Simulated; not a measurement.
# Ta2Ni: densities and their differences, part 3 of 4

For Ta2Ni at its listed geometry, this session asks how the density differs from that of free atoms, which states sit where, how the functional moves the density, how expansion changes the bonding charge and how the density follows a moved atom.

DFT r2SCAN, scalar-relativistic, plane waves, PAW. The steps go on from the part before.

## (6) The cell at 112 % of its volume

Fractional coordinates and the k mesh are kept.

Contents of input.yaml:

```yaml
crystal:
  lattice:
    - [0.0, 0.0, 5.0595662528]
    - [-3.2276543337, 3.2276543337, 2.5297831264]
    - [-3.2276543337, -3.2276543337, 2.5297831264]
  atoms:
    - { symbol: Ta, position: [0.158, 0.5, 0.184] }
    - { symbol: Ta, position: [0.342, 0.816, 0.5] }
    - { symbol: Ta, position: [0.842, 0.5, 0.816] }
    - { symbol: Ta, position: [0.658, 0.184, 0.5] }
    - { symbol: Ni, position: [0.25, 0.0, 0.0] }
    - { symbol: Ni, position: [0.75, 0.0, 0.0] }
magnetization:
  spin_polarized: true
basis:
  ecutwfc: 500
  fft_grid_basis: typed
kpoints:
  mp_grid: { grid: [10, 10, 10] }
hamiltonian:
  xc: r2scan
  pseudopotentials: { kind: paw }
scf:
  occupations: { method: gaussian, width: 0.05 }
output:
  forces: true
  stress: true
  eigenvalues: true
  bader: true
  write_density: true
  volumetric_format: npy
  populations: true
  elf: true
```

Launch:

```bash
$ dft run input.yaml --threads 2 --pin off --max-ram 4096MiB --backend cpu --events-out ev --progress --plain --runs-dir out
```

Output:

```text
Warning: RAYON_NUM_THREADS=2 ignored (pool sized by the plan → 2); use --threads N
band count auto-derived: 58 (N_el = 88.0; filled up to band 44; 53 by the electrons, moments and atoms)
Engine: dft, aarch64-unknown-linux-gnu
Pseudopotentials: kind: paw
Pseudopotential: Ta, paw, valence charge 13, recommended cutoff 500 eV (meta_gga), Ta.paw
Pseudopotential: Ni, paw, valence charge 18, recommended cutoff 500 eV (meta_gga), Ni.paw
Functional definition: r2SCAN
  parameter k0 = 0.174
  parameter k1 = 0.065
  parameter a1 = 4.9479
  exchange = r2scan_x(k0 = k0, k1 = k1, a1 = a1)
  correlation = r2scan_c
Crystal: 6 atoms, lattice volume = 105.419 Å³
Basis set: ecut = 500 eV, 2669 PW (Γ), exchange–correlation on 160×160×160 points (64 copies of the dense FFT grid, shifted against one another)
Bands: 58, of which v1, the nominal top of the filled ones, is band 44 counted from 1 (43 counted from 0)
Symmetry: 16 space group operations
Space group: I4/mcm (ITA 140), of the structure as read, at distance tolerance 4.7e-5 Å
k-points: 102 of 1000
Non-local potential: Ta, projectors of the file, l = 0: 3, l = 1: 2, l = 2: 2, l = 3: 1
Non-local potential: Ni, projectors of the file, l = 0: 3, l = 1: 2, l = 2: 3, l = 3: 1
PAW form: soft (Blöchl's): semilocal exchange-correlation on the pseudo side does not see the compensation charge
PAW frozen core: Ta, regenerated for the run's functional (the file was generated under x = pbe(κ = 0.804, μ = 0.2195149727645171), c = pbe(β = 0.06672455060314922))
PAW frozen core: Ni, regenerated for the run's functional (the file was generated under x = pbe(κ = 0.804, μ = 0.2195149727645171), c = pbe(β = 0.06672455060314922))
PAW one-centre angular grid: Ta, 590 points (default); XC on 160 Gauss nodes
PAW one-centre angular grid: Ni, 590 points (default); XC on 160 Gauss nodes
Initial density: superposition of atomic densities (chi_scale 0.1, normalization cell, long waves kept (reshape's long-wave potential 0.00 eV rms))
Initial wavefunctions: pseudopotential atomic-orbital guess
Functional: x = r2scan, c = r2scan; τ floored in thin density (d = 2e-4 eV/Å³)
SCF iter   1: F=—  HF=-51468.897537 eV  |F-HF|=—  |Δ(HF+E_count)|=         —  Δρ=5.54e-2 (↑5.54e-2 ↓5.54e-2)  dr2=9.14e0  dr2_τ=2.18e-2  dr2_m=0.00e0  M=0.000 μB ∫|m|=0.000 μB  β_m=0.30  ethr=3.10e-3  ⟨swp⟩=5.0  Hψ=18336  notcnv=0  defer=115
preconditioner: auto → Kerker (q_TF=auto, 2.647 Å⁻¹)  [metal: Δε(μ)=0.007 eV  Ē_g=5.426 eV  σ=0.050 eV  W_gap=0.08  n_scr=34 (ndim 8)  ℏωp=22.9 eV  f_vac=0.000  D(μ)=4.07/eV (n_scr^D=34)]
spin=Collinear: Kerker preconditioning applied to the charge; magnetization (m = ρ↑ − ρ↓) channel mixes plain (no charge-response kernel on spin).
SCF iter   2: F=—  HF=-51469.030282 eV  |F-HF|=—  |Δ(HF+E_count)|=   1.33e-1  Δρ=5.33e-2 (↑5.33e-2 ↓5.33e-2)  dr2=1.05e1  dr2_τ=1.72e-2  dr2_m=0.00e0  M=0.000 μB ∫|m|=0.000 μB  β_m=0.24  ethr=3.10e-3  ⟨swp⟩=2.2  Hψ=11393  notcnv=0  defer=798
SCF iter   3: F=—  HF=-51468.352290 eV  |F-HF|=—  |Δ(HF+E_count)|=   6.78e-1  Δρ=1.64e-2 (↑1.64e-2 ↓1.64e-2)  dr2=1.19e0  dr2_τ=8.52e-3  dr2_m=0.00e0  M=0.000 μB ∫|m|=0.000 μB  β_m=0.18  ethr=3.10e-3  ⟨swp⟩=2.0  Hψ=9021  notcnv=0  defer=776
SCF iter   4: F=—  HF=-51461.589249 eV  |F-HF|=—  |Δ(HF+E_count)|=    6.76e0  Δρ=7.96e-2 (↑7.96e-2 ↓7.66e-2)  dr2=2.23e-1  dr2_τ=2.25e-1  dr2_m=5.81e0  M=8.858 μB ∫|m|=8.858 μB  ethr=1.36e-3  ⟨swp⟩=2.0  Hψ=5795  notcnv=0  defer=776
Mixer restart at iter 4: flushing history
SCF iter   5: F=—  HF=-51466.732584 eV  |F-HF|=—  |Δ(HF+E_count)|=         —  Δρ=4.23e-2 (↑4.05e-2 ↓4.23e-2)  dr2=6.10e-1  dr2_τ=9.32e-2  dr2_m=1.53e0  M=3.779 μB ∫|m|=3.783 μB  β_m=0.62  ethr=2.53e-4  ⟨swp⟩=4.3  Hψ=25605  notcnv=0  defer=1828
SCF iter   6: F=—  HF=-51467.600274 eV  |F-HF|=—  |Δ(HF+E_count)|=   8.68e-1  Δρ=4.12e-2 (↑4.12e-2 ↓1.78e-2)  dr2=9.08e-1  dr2_τ=1.07e-2  dr2_m=6.98e-1  M=2.431 μB ∫|m|=2.441 μB  β_m=0.81  ethr=2.53e-4  ⟨swp⟩=3.0  Hψ=21335  notcnv=0  defer=1408
SCF iter   7: F=—  HF=-51469.220564 eV  |F-HF|=—  |Δ(HF+E_count)|=    1.62e0  Δρ=7.99e-2 (↑4.81e-2 ↓7.99e-2)  dr2=1.30e1  dr2_τ=1.64e-2  dr2_m=3.14e-1  M=1.628 μB ∫|m|=1.642 μB  β_m=0.31  ethr=2.53e-4  ⟨swp⟩=4.1  Hψ=28062  notcnv=0  defer=1369  recentre
SCF iter   8: F=—  HF=-51468.117715 eV  |F-HF|=—  |Δ(HF+E_count)|=    1.10e0  Δρ=1.59e-2 (↑1.59e-2 ↓1.26e-2)  dr2=3.80e-2  dr2_τ=6.24e-4  dr2_m=1.87e-1  M=1.295 μB ∫|m|=1.310 μB  β_m=0.58  ethr=2.53e-4  ⟨swp⟩=3.0  Hψ=25600  notcnv=0  defer=1539
SCF iter   9: F=—  HF=-51468.345333 eV  |F-HF|=—  |Δ(HF+E_count)|=   2.28e-1  Δρ=2.38e-3 (↑2.38e-3 ↓2.02e-3)  dr2=2.98e-3  dr2_τ=1.62e-4  dr2_m=3.03e-3  M=0.130 μB ∫|m|=0.255 μB  β_m=0.70  ethr=4.32e-5  ⟨swp⟩=2.5  Hψ=21320  notcnv=0  defer=1541
SCF iter  10: F=—  HF=-51468.353576 eV  |F-HF|=—  |Δ(HF+E_count)|=   8.24e-3  Δρ=2.76e-3 (↑2.76e-3 ↓1.29e-3)  dr2=1.17e-2  dr2_τ=2.06e-5  dr2_m=1.18e-3  M=0.105 μB ∫|m|=0.181 μB  β_m=0.70  ethr=3.39e-6  ⟨swp⟩=2.0  Hψ=19720  notcnv=0  defer=1541
SCF iter  11: F=—  HF=-51468.357337 eV  |F-HF|=—  |Δ(HF+E_count)|=   3.76e-3  Δρ=6.63e-4 (↑6.63e-4 ↓5.19e-4)  dr2=6.82e-4  dr2_τ=4.43e-6  dr2_m=1.43e-4  M=0.038 μB ∫|m|=0.100 μB  β_m=0.85  ethr=3.39e-6  ⟨swp⟩=2.1  Hψ=17970  notcnv=0  defer=1541
Mixer restart at iter 11: flushing history
SCF iter  12: F=—  HF=-51468.359039 eV  |F-HF|=—  |Δ(HF+E_count)|=         —  Δρ=6.13e-4 (↑6.13e-4 ↓6.13e-4)  dr2=1.34e-3  dr2_τ=1.93e-6  dr2_m=0.00e0  M=0.000 μB ∫|m|=0.000 μB  β_m=0.85  ethr=7.74e-7  ⟨swp⟩=5.8  Hψ=15752  notcnv=0  defer=714
SCF iter  13: F=—  HF=-51468.360964 eV  |F-HF|=—  |Δ(HF+E_count)|=   1.92e-3  Δρ=2.97e-3 (↑2.97e-3 ↓2.97e-3)  dr2=2.91e-2  dr2_τ=4.35e-5  dr2_m=0.00e0  M=0.000 μB ∫|m|=0.000 μB  β_m=0.50  ethr=7.74e-7  ⟨swp⟩=2.0  Hψ=11945  notcnv=0  defer=773  recentre
SCF iter  14: F=—  HF=-51468.358956 eV  |F-HF|=—  |Δ(HF+E_count)|=   2.01e-3  Δρ=1.13e-4 (↑1.13e-4 ↓1.13e-4)  dr2=5.33e-5  dr2_τ=6.95e-8  dr2_m=0.00e0  M=0.000 μB ∫|m|=0.000 μB  β_m=0.61  ethr=7.74e-7  ⟨swp⟩=2.0  Hψ=10238  notcnv=0  defer=773
SCF iter  15: F=—  HF=-51468.358955 eV  |F-HF|=—  |Δ(HF+E_count)|=   1.08e-6  Δρ=3.70e-5 (↑3.70e-5 ↓3.70e-5)  dr2=4.33e-6  dr2_τ=3.76e-9  dr2_m=0.00e0  M=0.000 μB ∫|m|=0.000 μB  β_m=0.80  ethr=6.06e-8  ⟨swp⟩=2.0  Hψ=5927  notcnv=0  defer=773
SCF iter  16: F=—  HF=-51468.358955 eV  |F-HF|=—  |Δ(HF+E_count)|=   2.67e-7  Δρ=8.85e-6 (↑8.85e-6 ↓8.85e-6)  dr2=2.56e-7  dr2_τ=8.42e-10  dr2_m=0.00e0  M=0.000 μB ∫|m|=0.000 μB  β_m=0.78  ethr=4.92e-9  ⟨swp⟩=1.3  Hψ=5164  notcnv=0  defer=773
SCF iter  17: F=-51468.358955 eV  HF=-51468.358955 eV  |F-HF|=3.81e-8  |Δ(HF+E_count)|=   1.71e-8  Δρ=3.61e-6 (↑3.61e-6 ↓3.61e-6)  dr2=4.74e-8  dr2_τ=9.83e-11  dr2_m=0.00e0  M=0.000 μB ∫|m|=0.000 μB  ethr=1.14e-10  ⟨swp⟩=9.7  Hψ=25069  notcnv=0
SCF 1 converged in 17 iterations: F = -51468.358955 eV  dr2 = 4.74e-8
SCF converged after 17 iterations
Magnetization: 0.0000 μB (44.0000 up, 44.0000 down)
Absolute magnetization: 0.0000 μB (∫|ρ↑−ρ↓|)
Spin contamination: 0.0000 ħ² per cell (⟨S²⟩ above its minimum at these occupations)
Per-site moments (μB) at R_I (Å): [(0.0, 1.1307492385089588), (0.0, 1.1307492385089588), (0.0, 1.1307492385089588), (0.0, 1.1307492385089588), (0.0, 1.0435355396400001), (0.0, 1.0435355396400001)]
Free energy (F): -51468.358955 eV
Harris-Foulkes:  -51468.358955 eV  (|F-HF|=3.81e-8)
Internal energy: -51468.353686 eV  (E = F + TS)
E sigma→0 (E₀):  -51468.356320 eV
Entropy (-TS):   -0.005270 eV (-0.878 meV/atom)
Fermi energy:    16.263327 eV
--- Per-component energies (eV) ---
  E_band       = -1300.966602
  E_kinetic    = 2006.634528
  E_local      = -11395.427508  (includes V_loc(G=0)·N_el)
  E_nonlocal   = 1319.165689
  E_hartree    = 4700.053707
  E_xc         = -968.511506
  E_vxc        = -1112.712916  (∫ρ·V_xc dr)
  E_paw        = -36966.483232  (= ΣΔE_a)
  E_vpaw       = -1580.498733  (= ΣTr[D̂ρ^β])
  E_aug_tail   = 0.000774  (compensation charges beyond the density's cutoff)
  E_vtau       = 61.790265  (kinetic-family band-sum trace: ∫τ·v_τ [+ j·A + Jᵃ·Aᵃ] dr)
  E_ewald      = -10160.160878
  E_core_change = -3.625258  (= ΣΔE_core)
  E_smearing   = -0.005270  (= −TS)
  E_closure    = -0.000000  (closes the sum)
  Σ components = -51468.358955   (vs F -51468.358955, Δ=0.00e0)
--- Forces (eV/Å), atoms counted from 1 ---
  atom   1  Ta     0.18194721     0.18194721     0.00000000
  atom   2  Ta    -0.18194721     0.18194721     0.00000000
  atom   3  Ta    -0.18194721    -0.18194721     0.00000000
  atom   4  Ta     0.18194721    -0.18194721     0.00000000
  atom   5  Ni     0.00000000     0.00000000     0.00000000
  atom   6  Ni     0.00000000     0.00000000     0.00000000
  max |Σ_I F_I| component: 5.55e-17 eV/Å
--- Stress (GPa, compression-positive) ---
      -22.680720       0.000000       0.000000
        0.000000     -22.680720       0.000000
        0.000000       0.000000     -23.187824
  P = ⅓ Tr σ = -22.8498 GPa (-228.498 kbar)
--- Band table (eV; the first three rows and the last of 204) ---
  k-point 0 ↑: bands = ["-90.9139", "-90.9046", "-53.5693", "-53.5408", "-53.5064", "-53.5064", "-49.9057", "-49.8067", "-49.7730", "-49.7730", "-49.7634", "-49.7634", "-19.5181", "-19.5124", "-19.4239", "-19.4239", "-19.3922", "-19.3922", "-19.2851", "-19.2839", "-19.2778", "-19.0375", "-19.0135", "-19.0135", "7.8668", "12.2385", "12.3010", "12.6088", "12.6088", "13.1779", "13.6986", "13.9673", "14.0055", "14.2827", "14.5831", "14.5831", "14.6452", "14.6452", "14.9141", "15.2713", "15.2713", "15.6507", "15.7820", "15.7820", "16.3965", "16.5064", "17.1227", "17.7999", "17.8642", "17.8642", "17.9328", "19.9997", "20.2717", "20.2717", "20.9812", "22.0448", "22.5942", "23.0935"]
  k-point 1 ↑: bands = ["-90.9139", "-90.9046", "-53.5684", "-53.5406", "-53.5075", "-53.5064", "-49.9056", "-49.8067", "-49.7730", "-49.7729", "-49.7634", "-49.7634", "-19.5166", "-19.5118", "-19.4377", "-19.4241", "-19.3915", "-19.3841", "-19.2834", "-19.2788", "-19.2681", "-19.0404", "-19.0248", "-19.0138", "7.9712", "12.1838", "12.2843", "12.6569", "12.6697", "13.0600", "13.6973", "13.7634", "13.9873", "14.2167", "14.5391", "14.6503", "14.6810", "14.7641", "14.8741", "15.2309", "15.2966", "15.6503", "15.7198", "15.7982", "16.4213", "16.4596", "17.2175", "17.8231", "17.8288", "17.8542", "18.0141", "20.0450", "20.1784", "20.3707", "21.0076", "22.0851", "22.3897", "22.7154"]
  k-point 2 ↑: bands = ["-90.9139", "-90.9046", "-53.5659", "-53.5399", "-53.5109", "-53.5064", "-49.9056", "-49.8067", "-49.7730", "-49.7727", "-49.7634", "-49.7634", "-19.5242", "-19.4937", "-19.4653", "-19.4246", "-19.3884", "-19.3666", "-19.2938", "-19.2709", "-19.2310", "-19.0555", "-19.0494", "-19.0146", "8.2777", "11.9618", "12.4125", "12.6704", "12.7789", "12.7892", "13.4378", "13.7092", "13.9424", "13.9848", "14.4738", "14.6634", "14.7229", "14.7957", "14.9493", "15.2084", "15.4483", "15.5491", "15.6111", "15.8531", "16.3328", "16.4732", "17.4695", "17.7364", "17.8312", "17.9189", "18.2566", "19.9662", "20.1546", "20.5395", "21.0789", "21.6973", "22.1240", "22.5509"]
  k-point 101 ↓: bands = ["-90.9093", "-90.9093", "-53.5431", "-53.5431", "-53.5188", "-53.5188", "-49.8562", "-49.8562", "-49.7682", "-49.7682", "-49.7678", "-49.7678", "-19.5551", "-19.5551", "-19.4383", "-19.4383", "-19.3061", "-19.3061", "-19.2469", "-19.2469", "-19.2144", "-19.2144", "-19.0317", "-19.0317", "11.0427", "11.0427", "11.7677", "11.7677", "13.2131", "13.2131", "13.5810", "13.5810", "13.6874", "13.6874", "13.7647", "13.7647", "14.0943", "14.0943", "15.4348", "15.4348", "15.5575", "15.5575", "15.9195", "15.9195", "16.4479", "16.4479", "16.7093", "16.7093", "18.8657", "18.8657", "19.6300", "19.6300", "19.6785", "19.6785", "20.4361", "20.4361", "21.3048", "21.3048"]
--- Löwdin populations: 6 sites ---
  site symbol       q [e]    m [muB]
     0     Ta     12.8828     0.0000
     1     Ta     12.8828     0.0000
     2     Ta     12.8828     0.0000
     3     Ta     12.8828     0.0000
     4     Ni     17.6645     0.0000
     5     Ni     17.6645     0.0000
  spilling = 0.012952 (of n_electrons = 88.000000)
--- Bader charges: 6 sites ---
  site symbol  charge [e]  shift [e]    m [muB]
     0     Ta      0.6170     0.0000     0.0000
     1     Ta      0.6170     0.0000     0.0000
     2     Ta      0.6170     0.0000     0.0000
     3     Ta      0.6170     0.0000     0.0000
     4     Ni     -1.2344     0.0000     0.0000
     5     Ni     -1.2337     0.0000     0.0000
  estimated error of the sums over rays = 6.3e-4 e
```

It took 4.6 min on 2 threads of Arm Neoverse N1, shared host; peak memory 1.4 GiB.

Deformation density at this volume.

Deformation density in a lattice plane of the grid's cell (edges 5.06 and 5.22 Å, at 0.000 of the third edge), which holds Ni.

Values in 10⁻³ e/Å³, 12 rows by 12 columns:
```
  18.71   16.83   -8.04   48.80   43.24  -10.35   18.71   16.83   -8.04   48.80   43.24  -10.35
  24.30   27.33   22.65   19.81   -8.23   20.45   24.30   27.33   22.65   19.81   -8.23   20.45
  28.92    4.88    4.68   28.85   44.60   44.90   28.92    4.88    4.68   28.85   44.60   44.90
  29.68  -24.50  -60.45  -25.30   28.01   48.53   29.68  -24.50  -60.45  -25.30   28.01   48.53
  19.47  -27.44  -77.22  -75.56  -26.81   18.73   19.47  -27.44  -77.22  -75.56  -26.81   18.73
  11.61  -15.85  -50.36  -48.68  -50.36  -15.85   11.61  -15.85  -50.36  -48.68  -50.36  -15.85
  19.47   18.73  -26.81  -75.56  -77.22  -27.44   19.47   18.73  -26.81  -75.56  -77.22  -27.44
  29.68   48.53   28.01  -25.30  -60.45  -24.50   29.68   48.53   28.01  -25.30  -60.45  -24.50
  28.92   44.90   44.60   28.85    4.68    4.88   28.92   44.90   44.60   28.85    4.68    4.88
  24.30   20.45   -8.23   19.81   22.65   27.33   24.30   20.45   -8.23   19.81   22.65   27.33
  18.71  -10.35   43.24   48.80   -8.04   16.83   18.71  -10.35   43.24   48.80   -8.04   16.83
  36.87  -37.45 -242.39   34.45 -242.39  -37.45   36.87  -37.45 -242.39   34.45 -242.39  -37.45
```
Columns run along the first of these edges and rows up along the second, over one cell in 12 and 12 even steps from the bottom left corner. Atoms in the plane (fractional): Ni at (0.25, 0.00), Ni at (0.75, 0.00).

What does the deformation density say about the bonding?

Ni–Ni (2.53 Å): Δρ is +0.04 e/Å³ at the midpoint.
Ni–Ta (2.74 Å): Δρ is +0.02 e/Å³ at the midpoint.
Ta–Ta (2.88 Å): Δρ is +0.04 e/Å³ at the midpoint.
Outside the cores the largest gain is 0.06 e/Å³, 1.9 Å from a Ta nucleus, and the largest loss 0.1 e/Å³, at the edge of the Ta core regions.
The rearranged charge, half the integral of |Δρ|, is about 0.28 e an atom.
Bader charges: Ta +0.62 and Ni −1.23 e.

[end of part 3 of 4]
